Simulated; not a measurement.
# Ge3Sb2Te6: Zn on a Sb site, part 2 of 3

What does Zn on a Sb site do to the electrons of Ge3Sb2Te6 (R3m host)? The defect is relaxed in a supercell and its densities are compared with the perfect crystal's.

DFT PBE, scalar-relativistic, plane waves, PAW. Earlier steps stand in the parts before.

## 3. Relaxing the defect cell

Atoms within 3.2 Å of the site are nudged at random by about 0.03 Å, and the nearest get small starting moments, so that symmetry and spin can break.

input.yaml: that of step 2 with these lines changed.

```diff
@@ -18,3 +18,3 @@
     - { symbol: Ge, position: [0.178698, 0.178698, 0.927812] }
-    - { symbol: Sb, position: [0.542228, 0.542228, 0.746632] }
+    - { symbol: Zn, position: [0.5461583735, 0.5388064323, 0.7448103058], spin: 0.5 }
     - { symbol: Sb, position: [0.542228, 0.042228, 0.746632] }
@@ -31,5 +31,5 @@
     - { symbol: Te, position: [0.862194, 0.862194, 0.826836] }
-    - { symbol: Te, position: [0.862194, 0.362194, 0.826836] }
-    - { symbol: Te, position: [0.362194, 0.862194, 0.826836] }
-    - { symbol: Te, position: [0.362194, 0.362194, 0.826836] }
+    - { symbol: Te, position: [0.86203162, 0.3617690397, 0.8259081195], spin: 0.5 }
+    - { symbol: Te, position: [0.35955752, 0.8678898117, 0.8255795944], spin: 0.5 }
+    - { symbol: Te, position: [0.3621111335, 0.3603492243, 0.8262296802], spin: 0.5 }
     - { symbol: Te, position: [0.948262, 0.948262, 0.310428] }
@@ -50,2 +50,4 @@
     - { symbol: Te, position: [0.310522, 0.310522, 0.136868] }
+magnetization:
+  spin_polarized: true
 basis:
@@ -63,5 +65,10 @@
   stress: false
-  eigenvalues: true
+  eigenvalues: false
   bader: false
-  write_density: true
+  write_density: false
   volumetric_format: npy
+  populations: true
+relax:
+  adjacent_minimum: "off"
+  max_steps: 30
+  f_tol: 0.05
```

Launch:

```sh
$ dft run input.yaml --threads 8 --pin off --max-ram 16384MiB --backend cpu --events-out ev --progress --plain --runs-dir out
```

The program printed:

```text
settings of this run that can trade accuracy for cost: output.eigenvalues: false. Do not mix this run's numbers with those of runs without the same settings; the input reference describes each key
Warning: RAYON_NUM_THREADS=8 ignored (pool sized by the plan → 8); use --threads N
Engine: dft, aarch64-unknown-linux-gnu
[... 2 set-up lines as earlier in the session ...]
Pseudopotential: Zn, paw, valence charge 12, recommended cutoff 420 eV (normal), Zn.paw
[... 3 set-up lines as earlier in the session ...]
  parameter kappa = 0.804
  parameter beta = 0.06672455060314922
  exchange = pbe_x(kappa = kappa, mu = beta*pi^2/3)
  correlation = pbe_c(beta = beta)
Crystal: 44 atoms, lattice volume = 1360.329 Å³
Basis set: ecut = 420 eV, 26641 PW (Γ), exchange–correlation on 120×120×300 points (8 copies of the dense FFT grid, shifted against one another)
Bands: 403, of which v1, the nominal top of the filled ones, is band 335 counted from 1 (334 counted from 0)
Symmetry: 1 space group operations
Space group: P1 (ITA 1), of the structure as read, at distance tolerance 1.1e-4 Å
Magnetic group: BNS 1.1 (UNI 1), of the structure as read, at distance tolerance 1.1e-4 Å
k-points: 4
Non-local potential: Ge, projectors of the file, l = 0: 2, l = 1: 2, l = 2: 3, l = 3: 1
Non-local potential: Zn, projectors of the file, l = 0: 2, l = 1: 2, l = 2: 3, l = 3: 1
Non-local potential: Sb, projectors of the file, l = 0: 2, l = 1: 2, l = 2: 2, l = 3: 2
Non-local potential: Te, projectors of the file, l = 0: 2, l = 1: 2, l = 2: 2, l = 3: 2
PAW form: soft (Blöchl's): semilocal exchange-correlation on the pseudo side does not see the compensation charge
PAW one-centre angular grid: Ge, 590 points (default); XC on 64 Gauss nodes
PAW one-centre angular grid: Zn, 590 points (default); XC on 64 Gauss nodes
PAW one-centre angular grid: Sb, 590 points (default); XC on 64 Gauss nodes
PAW one-centre angular grid: Te, 590 points (default); XC on 64 Gauss nodes
Initial density: superposition of atomic densities (chi_scale 0.1, normalization cell, long waves kept (reshape's long-wave potential 0.44 eV rms))
Starting moments: Σ|m| = 2 μB on 4 of 44 sites
Initial wavefunctions: pseudopotential atomic-orbital guess
Functional: x = pbe(κ = 0.804, μ = 0.2195149727645171), c = pbe(β = 0.06672455060314922)
SCF iter   1: F=—  HF=-267775.637062 eV  |F-HF|=—  |Δ(HF+E_count)|=         —  Δρ=1.41e-2 (↑1.03e-2 ↓1.41e-2)  dr2=2.84e1  dr2_m=9.62e-1  M=0.036 μB ∫|m|=0.260 μB  β_m=0.30  ethr=3.10e-3  ⟨swp⟩=6.0  Hψ=11880  notcnv=0  defer=57
preconditioner: auto → Kerker (q_TF=auto, 2.424 Å⁻¹)  [metal: Δε(μ)=0.042 eV  Ē_g=8.387 eV  σ=0.050 eV  W_gap=0.44  n_scr=334 (ndim 8)  ℏωp=15.6 eV  f_vac=0.008  D(μ)=13.28/eV (n_scr^D=50)]
spin=Collinear: Kerker preconditioning applied to the charge; magnetization (m = ρ↑ − ρ↓) channel mixes plain (no charge-response kernel on spin).
SCF iter   2: F=—  HF=-267774.955937 eV  |F-HF|=—  |Δ(HF+E_count)|=   6.81e-1  Δρ=9.91e-3 (↑8.03e-3 ↓9.91e-3)  dr2=2.00e1  dr2_m=4.78e-1  M=0.091 μB ∫|m|=0.214 μB  β_m=0.30  ethr=3.10e-3  ⟨swp⟩=1.0  Hψ=3712  notcnv=0  defer=95
SCF iter   3: F=—  HF=-267773.899886 eV  |F-HF|=—  |Δ(HF+E_count)|=    1.06e0  Δρ=5.73e-3 (↑5.73e-3 ↓3.93e-3)  dr2=2.70e0  dr2_m=2.39e-1  M=0.015 μB ∫|m|=0.140 μB  β_m=0.30  ethr=2.99e-3  ⟨swp⟩=2.0  Hψ=3459  notcnv=0  defer=97
SCF iter   4: F=—  HF=-267773.825089 eV  |F-HF|=—  |Δ(HF+E_count)|=   7.48e-2  Δρ=3.52e-3 (↑3.52e-3 ↓3.52e-3)  dr2=1.31e0  dr2_m=1.20e-1  M=0.011 μB ∫|m|=0.110 μB  β_m=0.30  ethr=4.04e-4  ⟨swp⟩=2.0  Hψ=4394  notcnv=0  defer=500
SCF iter   5: F=—  HF=-267773.777269 eV  |F-HF|=—  |Δ(HF+E_count)|=   4.78e-2  Δρ=2.53e-3 (↑2.52e-3 ↓2.53e-3)  dr2=5.46e-1  dr2_m=6.02e-2  M=0.007 μB ∫|m|=0.085 μB  β_m=0.30  ethr=1.96e-4  ⟨swp⟩=2.0  Hψ=2786  notcnv=0  defer=500
SCF iter   6: F=—  HF=-267773.745873 eV  |F-HF|=—  |Δ(HF+E_count)|=   3.14e-2  Δρ=1.81e-3 (↑1.69e-3 ↓1.81e-3)  dr2=1.29e-1  dr2_m=3.01e-2  M=0.005 μB ∫|m|=0.067 μB  β_m=0.30  ethr=8.16e-5  ⟨swp⟩=2.2  Hψ=3744  notcnv=0  defer=498
SCF iter   7: F=—  HF=-267773.748625 eV  |F-HF|=—  |Δ(HF+E_count)|=   2.75e-3  Δρ=1.21e-3 (↑1.16e-3 ↓1.21e-3)  dr2=2.97e-2  dr2_m=1.51e-2  M=0.003 μB ∫|m|=0.052 μB  β_m=0.30  ethr=1.92e-5  ⟨swp⟩=2.2  Hψ=5309  notcnv=0  defer=496
Mixer restart at iter 7: flushing history
spin-set hold released at iteration 7 (site moments contracting): the magnetisation degrees of freedom join the quasi-Newton model from the next iteration; the mixer history was flushed
SCF iter   8: F=—  HF=-267773.746569 eV  |F-HF|=—  |Δ(HF+E_count)|=   2.06e-3  Δρ=8.94e-4 (↑7.93e-4 ↓8.94e-4)  dr2=2.58e-2  dr2_m=7.60e-3  M=0.002 μB ∫|m|=0.041 μB  β_m=0.60  ethr=4.43e-6  ⟨swp⟩=1.5  Hψ=3051  notcnv=0  defer=496
preconditioner: auto → Resta (q_TF=auto, 2.424 Å⁻¹)  ε∞=4.5  [insulator: Δε(μ)=0.122 eV  Ē_g=8.267 eV  σ=0.050 eV  W_gap=0.55  n_scr=334 (ndim 8)  ℏωp=15.6 eV  f_vac=0.020  D(μ)=13.98/eV (n_scr^D=52)  ε∞_Penn≈4.5]
spin=Collinear: Resta preconditioning applied to the charge; magnetization (m = ρ↑ − ρ↓) channel mixes plain (no charge-response kernel on spin).
SCF iter   9: F=—  HF=-267773.749424 eV  |F-HF|=—  |Δ(HF+E_count)|=   2.85e-3  Δρ=2.53e-4 (↑2.53e-4 ↓1.97e-4)  dr2=6.53e-2  dr2_m=8.58e-5  M=-0.000 μB ∫|m|=0.013 μB  β_m=0.47  ethr=3.86e-6  ⟨swp⟩=2.0  Hψ=3364  notcnv=0  defer=496
SCF iter  10: F=—  HF=-267773.746531 eV  |F-HF|=—  |Δ(HF+E_count)|=   2.89e-3  Δρ=1.02e-4 (↑1.02e-4 ↓9.97e-5)  dr2=4.01e-3  dr2_m=2.09e-5  M=-0.000 μB ∫|m|=0.011 μB  β_m=0.50  ethr=3.86e-6  ⟨swp⟩=2.0  Hψ=3672  notcnv=0  defer=496
SCF iter  11: F=—  HF=-267773.746579 eV  |F-HF|=—  |Δ(HF+E_count)|=   4.79e-5  Δρ=5.76e-5 (↑5.76e-5 ↓5.58e-5)  dr2=4.71e-4  dr2_m=1.55e-6  M=-0.000 μB ∫|m|=0.006 μB  β_m=0.62  ethr=5.99e-7  ⟨swp⟩=2.0  Hψ=3433  notcnv=0  defer=496
SCF iter  12: F=—  HF=-267773.746766 eV  |F-HF|=—  |Δ(HF+E_count)|=   1.88e-4  Δρ=3.90e-5 (↑3.32e-5 ↓3.90e-5)  dr2=1.27e-3  dr2_m=1.04e-6  M=-0.000 μB ∫|m|=0.002 μB  β_m=0.52  ethr=7.04e-8  ⟨swp⟩=2.0  Hψ=3636  notcnv=0  defer=496  recentre
SCF iter  13: F=—  HF=-267773.746741 eV  |F-HF|=—  |Δ(HF+E_count)|=   2.49e-5  Δρ=2.40e-5 (↑1.78e-5 ↓2.40e-5)  dr2=9.37e-5  dr2_m=8.34e-7  M=-0.000 μB ∫|m|=0.001 μB  β_m=0.56  ethr=7.04e-8  ⟨swp⟩=2.0  Hψ=3170  notcnv=0  defer=496
SCF iter  14: F=-267773.746758 eV  HF=-267773.746757 eV  |F-HF|=4.99e-7  |Δ(HF+E_count)|=   1.59e-5  Δρ=7.25e-6 (↑7.25e-6 ↓6.39e-6)  dr2=3.43e-6  dr2_m=1.55e-8  M=-0.000 μB ∫|m|=0.000 μB  ethr=9.34e-9  ⟨swp⟩=3.0  Hψ=6873  notcnv=0
WARN: the starting moments were not kept: the SCF closed with an absolute magnetisation of 2.8e-4 μB, where they sum to 2 μB in size (4 sites). That is at most 0.1 of that sum. Measured as dr2_m measures the in/out step, that magnetisation stands 4.9e-10 eV from none, at or under the dr2_threshold of 6.3e-5 eV: it is no larger than a step whose dr2_m would equal this threshold. The system may hold no moment; this SCF shows only that its start led to no more than that. To try another start: raise the starting moments (crystal.atoms[].spin, magnetization.per_species, magnetization.initial_magnetization, or on a non-collinear deck that types none of these the spinor_matrix: blocks that start its atoms; where the total moment is fixed, keep their sum and leave initial_magnetization as it is; typed ones take the place of any that the run laid by itself, positive ones on a crystal's lanthanoids without a Hubbard term where scf.initial_density.shell_occupations: [] is typed) or, if the notice of its spin-set hold's release reads "site moments contracting" or "site moments show no strong build", lengthen the hold (scf.mixing.spin_hold: { on: { confirm: 4 } }). Each may lead to a state that holds a moment. A second SCF, from the converged charge density, with the starting moments and any scf.initial_density.shell_occupations laid on it anew, would have followed, and was not run: the deck does not ask for one (magnetization.retry_lost_moments is false, the default). To let it run, set magnetization.retry_lost_moments: true and run the deck again, where that key's refused combinations let it; where memory then withholds it, that run's warning says so.
SCF 1 converged in 14 iterations: F = -267773.746758 eV  dr2 = 3.43e-6
relax step   1: F+E_penalty+E_count = -267773.74675766 eV  Δ(F+E_penalty+E_count) = +0.000e0 eV  max|allowed force component| = 4.841e-1 eV/Å  Δτ_max = 0.0000 Å  (14 SCF iters, dr2 threshold 6.25e-5 eV, accepted)
[... 18 lines left out ...]
relax step   2: F+E_penalty+E_count = -267774.01185797 eV  Δ(F+E_penalty+E_count) = -2.651e-1 eV  max|allowed force component| = 2.240e-1 eV/Å  Δτ_max = 0.1949 Å  (9 SCF iters, dr2 threshold 1.46e-5 eV, accepted)
[... 41 lines left out ...]
relax step   5: F+E_penalty+E_count = -267774.07016752 eV  Δ(F+E_penalty+E_count) = -1.118e-2 eV  max|allowed force component| = 8.487e-2 eV/Å  Δτ_max = 0.0886 Å  (10 SCF iters, accepted)
[... 30 lines left out ...]
relax step   7: F+E_penalty+E_count = -267774.08449100 eV  Δ(F+E_penalty+E_count) = -7.368e-3 eV  max|allowed force component| = 3.947e-2 eV/Å  Δτ_max = 0.1619 Å  (11 SCF iters, accepted)
SCF converged after 11 iterations
Magnetization: 0.0001 μB (334.5000 up, 334.5000 down)
Absolute magnetization: 0.0001 μB (∫|ρ↑−ρ↓|, with the PAW one-centre terms)
Spin contamination: 0.0000 ħ² per cell (⟨S²⟩ above its minimum at these occupations)
Per-site moments (μB) at R_I (Å): [(9.257681414018231e-8, 1.168407007374846), (1.195731929809475e-7, 1.1671526963704215), (1.0947145445589631e-7, 1.1673368210327877), (4.481581216143016e-8, 1.1765900601459476), (9.904304053687418e-7, 1.160340934076459), (3.9218411758225464e-7, 1.1648882067468274), (3.8768135019735133e-7, 1.164901546390466), (-7.17043618769122e-7, 1.1584118179545175), (5.38880580546843e-7, 1.1621109844687803), (3.426463550991785e-7, 1.1646343038142413), (3.48908271977522e-7, 1.1639063985696083), (-4.475825382850405e-8, 1.1692955595936203), (-1.34208153983442e-6, 1.1216465680993473), (-7.659356585875492e-8, 1.2321361823048), (-6.827737250330145e-8, 1.2319251927965589), (1.2146142874304104e-7, 1.2307514900322478), (-2.2719821697662976e-6, 1.2549301326925775), (-4.46717460290906e-7, 1.2332486277604198), (-4.3911728887505405e-7, 1.2320721552991276), (-4.017231075269481e-7, 1.2377306175502931), (9.547955146115146e-7, 1.2549301326925775), (1.8689959754441677e-6, 1.2789191747841235), (1.8291870762786092e-6, 1.2729697138965685), (1.392758748437989e-6, 1.3046941848257794), (6.158044169703436e-7, 1.2374902563846821), (5.568301196672533e-7, 1.1314542135137384), (5.805917494641017e-7, 1.131331857045681), (1.3677503084431242e-7, 1.1216465680993473), (2.0956590272434414e-7, 1.1673912324597981), (1.2744043489291703e-6, 1.1671526963704215), (1.2728950708145819e-6, 1.1673368210327877), (2.052765717058982e-6, 1.168191722112785), (1.3670193448653728e-6, 1.1621109844687803), (3.4330447508666883e-6, 1.1661647683733893), (3.4244294365781388e-6, 1.1670713932658006), (4.626688265247986e-6, 1.168033598132476), (5.940952634292289e-7, 1.2441342852288149), (1.0983851764581618e-6, 1.2344188489757972), (1.107460399941374e-6, 1.2350953753167513), (1.124917927263372e-6, 1.2320721552991276), (6.187201261189395e-6, 1.160340934076459), (4.596266143915403e-6, 1.1642251772079402), (4.570594475891902e-6, 1.1641596542754988), (2.9839812372379927e-6, 1.1584118179545175)]
Free energy (F): -267774.084491 eV
Harris-Foulkes:  -267774.084491 eV  (|F-HF|=5.50e-8)
Internal energy: -267774.068716 eV  (E = F + TS)
E sigma→0 (E₀):  -267774.076603 eV
Entropy (-TS):   -0.015775 eV (-0.359 meV/atom)
Fermi energy:    8.446782 eV
--- Per-component energies (eV) ---
  E_band       = -9552.126246
  E_kinetic    = 7195.460722
  E_local      = -74718.173540  (includes V_loc(G=0)·N_el)
  E_nonlocal   = 666.238593
  E_hartree    = 38945.862522
  E_xc         = -4978.703023
  E_vxc        = -3973.461431  (∫ρ·V_xc dr)
  E_paw        = -169925.094682  (= ΣΔE_a)
  E_vpaw       = -16613.921908  (= ΣTr[D̂ρ^β])
  E_aug_tail   = -0.001443  (compensation charges beyond the density's cutoff)
  E_ewald      = -64959.657865
  E_smearing   = -0.015775  (= −TS)
  E_closure    = 0.000000  (closes the sum)
  Σ components = -267774.084491   (vs F -267774.084491, Δ=0.00e0)
--- Forces (eV/Å), atoms counted from 1 ---
  atom   1  Ge    -0.00167712    -0.00131898     0.01512521
  atom   2  Ge    -0.00313543     0.00337024     0.02069612
  atom   3  Ge     0.00099154     0.00376902     0.02079350
  atom   4  Ge     0.00184222     0.00001454     0.03947474
  atom   5  Ge    -0.00053022     0.00499811     0.00772345
  atom   6  Ge     0.00158433     0.00278277     0.00544744
  atom   7  Ge    -0.00183893     0.00305641     0.00534388
  atom   8  Ge     0.00001202     0.00702698     0.01036410
  atom   9  Ge    -0.00188849    -0.00842403     0.00535925
  atom  10  Ge    -0.00245932    -0.00178558     0.00398016
  atom  11  Ge     0.00701872     0.00255931     0.00648725
  atom  12  Ge    -0.01141693     0.00057597    -0.00575648
  atom  13  Zn    -0.00547373    -0.01420534     0.01515116
  atom  14  Sb    -0.00427742    -0.00597970     0.01666071
  atom  15  Sb     0.00805798    -0.00883989     0.01338670
  atom  16  Sb    -0.00053094     0.00830670     0.01697213
  atom  17  Sb     0.00610125    -0.00965474     0.00047358
  atom  18  Sb     0.00132945     0.00455507     0.00103341
  atom  19  Sb    -0.00239315     0.00213147     0.00257717
  atom  20  Sb    -0.00231564    -0.00448586     0.00966187
  atom  21  Te    -0.00013513     0.00431234    -0.00364490
  atom  22  Te    -0.00340985     0.00508552    -0.01569720
  atom  23  Te     0.00155150     0.00398788    -0.00578731
  atom  24  Te    -0.00136746     0.00107831     0.00006038
  atom  25  Te    -0.00114843    -0.00043121    -0.01336908
  atom  26  Te     0.00200249     0.00401736    -0.00398248
  atom  27  Te     0.00259316     0.00209549    -0.00100613
  atom  28  Te     0.00053821     0.00760527    -0.00327539
  atom  29  Te     0.00053179    -0.00341491     0.00271779
  atom  30  Te     0.00310258    -0.00091205     0.00014112
  atom  31  Te    -0.00312926    -0.00024351     0.00033727
  atom  32  Te     0.00027685    -0.00540973    -0.00107300
  atom  33  Te    -0.00123774     0.00258465    -0.00202510
  atom  34  Te     0.00294930     0.00375003    -0.00471414
  atom  35  Te     0.00808834    -0.00269327    -0.00315626
  atom  36  Te    -0.00049837     0.00377026    -0.00548473
  atom  37  Te     0.00060110     0.00075939    -0.01708707
  atom  38  Te     0.00501161     0.00094745    -0.03024531
  atom  39  Te    -0.00711510     0.00347995    -0.03603744
  atom  40  Te     0.00095778    -0.00558316    -0.03296808
  atom  41  Te    -0.00021558    -0.00255874    -0.00770354
  atom  42  Te     0.00078339    -0.00265954    -0.00828391
  atom  43  Te    -0.00054665    -0.00200678    -0.00813029
  atom  44  Te     0.00081578    -0.00602586    -0.01051242
  max |Σ_I F_I| component: 2.82e-5 eV/Å
--- Relaxed structure (7 steps of the walk, 7 accepted, 0 SCFs on fresh bases) ---
  F+E_penalty+E_count = -267774.08449100 eV   max|allowed force component| = 3.947e-2 eV/Å
  atoms:
    - { symbol: Ge, position: [0.7719017788011773, 0.7726445881235753, 0.3721242489725514] }
    - { symbol: Ge, position: [0.7730211609516531, 0.27169185891399367, 0.37127362303679134] }
    - { symbol: Ge, position: [0.27112160369204713, 0.7736512208620244, 0.37132648826181935] }
    - { symbol: Ge, position: [0.2709521507850183, 0.2709539643961972, 0.3764758761608114] }
    - { symbol: Ge, position: [0.6346131290558209, 0.6350664572516828, 0.20156327920588565] }
    - { symbol: Ge, position: [0.6330145269560717, 0.13571551175873253, 0.20124359547722798] }
    - { symbol: Ge, position: [0.13533669774410212, 0.6333973735440557, 0.20120512619100422] }
    - { symbol: Ge, position: [0.13617213698415662, 0.13666698026146043, 0.20167975641852742] }
    - { symbol: Ge, position: [0.6764923052288644, 0.6758115020519723, 0.9283937745882795] }
    - { symbol: Ge, position: [0.675678006145299, 0.17781775437622085, 0.9289612530999007] }
    - { symbol: Ge, position: [0.1789641456604807, 0.6747733525048847, 0.9288787441664395] }
    - { symbol: Ge, position: [0.17732064623194033, 0.1772784639847823, 0.9251878537260702] }
    - { symbol: Zn, position: [0.5356391118910235, 0.5338543603521908, 0.7623298069855851] }
    - { symbol: Sb, position: [0.5411369715138743, 0.041244223453610826, 0.7452881513043295] }
    - { symbol: Sb, position: [0.04175638600297539, 0.5404892658691004, 0.745295265208266] }
    - { symbol: Sb, position: [0.041874136494046865, 0.04143218224601791, 0.7465468119462003] }
    - { symbol: Sb, position: [0.904713313434538, 0.9045058897221967, 0.5745478511062518] }
    - { symbol: Sb, position: [0.9082549297333821, 0.4074903953311827, 0.5566223061894041] }
    - { symbol: Sb, position: [0.4072899529843137, 0.908606803010888, 0.5562922170879323] }
    - { symbol: Sb, position: [0.40662309729728907, 0.4067530111258344, 0.5581430170908558] }
    - { symbol: Te, position: [0.7203256713141051, 0.7203650937851469, 0.6528628564221813] }
    - { symbol: Te, position: [0.7169858974109835, 0.23951291703155464, 0.6546682717191831] }
    - { symbol: Te, position: [0.23837445548917485, 0.7177116072523019, 0.6541964616999006] }
    - { symbol: Te, position: [0.224858875913363, 0.22481246080099143, 0.6501675865361752] }
    - { symbol: Te, position: [0.8616198440144411, 0.8613069039762362, 0.8255875259060266] }
    - { symbol: Te, position: [0.8532971173689994, 0.36685846657365256, 0.8221713994706761] }
    - { symbol: Te, position: [0.36785225313094483, 0.8519388166267691, 0.8219089700645592] }
    - { symbol: Te, position: [0.3634450644305428, 0.363003182884276, 0.8229326558733682] }
    - { symbol: Te, position: [0.948995255959347, 0.9494500181029636, 0.3063944454863634] }
    - { symbol: Te, position: [0.9523784412663818, 0.4485535803596366, 0.3076378859784656] }
    - { symbol: Te, position: [0.4480523147535047, 0.9528638139339485, 0.30757911123519616] }
    - { symbol: Te, position: [0.4477375358907608, 0.4483035595381395, 0.30791398729782443] }
    - { symbol: Te, position: [0.5003347702609795, 0.4996153916834006, 0.9935045983118752] }
    - { symbol: Te, position: [0.4968780462984904, 0.0004200372478818104, 0.9923288625484591] }
    - { symbol: Te, position: [0.001248333477733593, 0.49602525592186475, 0.992304224915185] }
    - { symbol: Te, position: [0.0012623200904018361, 0.0004943091846801861, 0.9921215422383822] }
    - { symbol: Te, position: [0.5876774089090993, 0.5876974852337464, 0.4760728988141865] }
    - { symbol: Te, position: [0.5959440387564473, 0.08368669389346575, 0.4800718903001304] }
    - { symbol: Te, position: [0.08303676136891666, 0.5966601044401186, 0.48037847265550015] }
    - { symbol: Te, position: [0.08382578001960349, 0.08426710602490488, 0.47947293905602484] }
    - { symbol: Te, position: [0.811364584184943, 0.811804646017655, 0.13780006754785387] }
    - { symbol: Te, position: [0.812385295851811, 0.31204308122534374, 0.13777336178584393] }
    - { symbol: Te, position: [0.3116260953484602, 0.812861527647857, 0.1377669586399322] }
    - { symbol: Te, position: [0.3116622979024945, 0.31189928947286466, 0.13640367917257265] }
--- Löwdin populations: 44 sites ---
  site symbol       q [e]    m [muB]
     0     Ge     14.1197     0.0000
     1     Ge     14.1213    -0.0000
     2     Ge     14.1211    -0.0000
     3     Ge     14.0969    -0.0000
     4     Ge     14.1166     0.0000
     5     Ge     14.1215     0.0000
     6     Ge     14.1214     0.0000
     7     Ge     14.1224    -0.0000
     8     Ge     14.1331     0.0000
     9     Ge     14.1339     0.0000
    10     Ge     14.1334     0.0000
    11     Ge     14.1138    -0.0000
    12     Zn     10.9822    -0.0000
    13     Sb     14.7214    -0.0000
    14     Sb     14.7216    -0.0000
    15     Sb     14.7238    -0.0000
    16     Sb     14.7187    -0.0000
    17     Sb     14.7166    -0.0000
    18     Sb     14.7169    -0.0000
    19     Sb     14.7139    -0.0000
    20     Te     16.2273     0.0000
    21     Te     16.2502     0.0000
    22     Te     16.2459     0.0000
    23     Te     16.1809     0.0000
    24     Te     15.9579     0.0000
    25     Te     16.1671     0.0000
    26     Te     16.1685     0.0000
    27     Te     16.1713     0.0000
    28     Te     15.8126     0.0000
    29     Te     15.8208     0.0000
    30     Te     15.8197     0.0000
    31     Te     15.8215     0.0000
    32     Te     15.8643     0.0000
    33     Te     15.8878     0.0000
    34     Te     15.8874     0.0000
    35     Te     15.8857     0.0000
    36     Te     15.9947     0.0000
    37     Te     16.0371     0.0000
    38     Te     16.0358     0.0000
    39     Te     16.0351     0.0000
    40     Te     15.8918     0.0000
    41     Te     15.8942     0.0000
    42     Te     15.8940     0.0000
    43     Te     15.8998     0.0000
  spilling = 0.002509 (of n_electrons = 669.000000)
settings of this run that can trade accuracy for cost: output.eigenvalues: false. Do not mix this run's numbers with those of runs without the same settings; the input reference describes each key
```

Run time: 8.1 min. Hardware: 8 threads of Arm Neoverse V1, shared host; peak memory 11 GiB.

| step | energy from step 1 (eV) | largest force component (eV/Å) |
| --- | --- | --- |
| 1 | 0.000 | 0.484 |
| 2 | -0.265 | 0.224 |
| 3 | -0.307 | 0.079 |
| 4 | -0.312 | 0.089 |
| 5 | -0.323 | 0.085 |
| 6 | -0.330 | 0.060 |
| 7 | -0.338 | 0.039 |

(Part 2 of 3 ends here.)
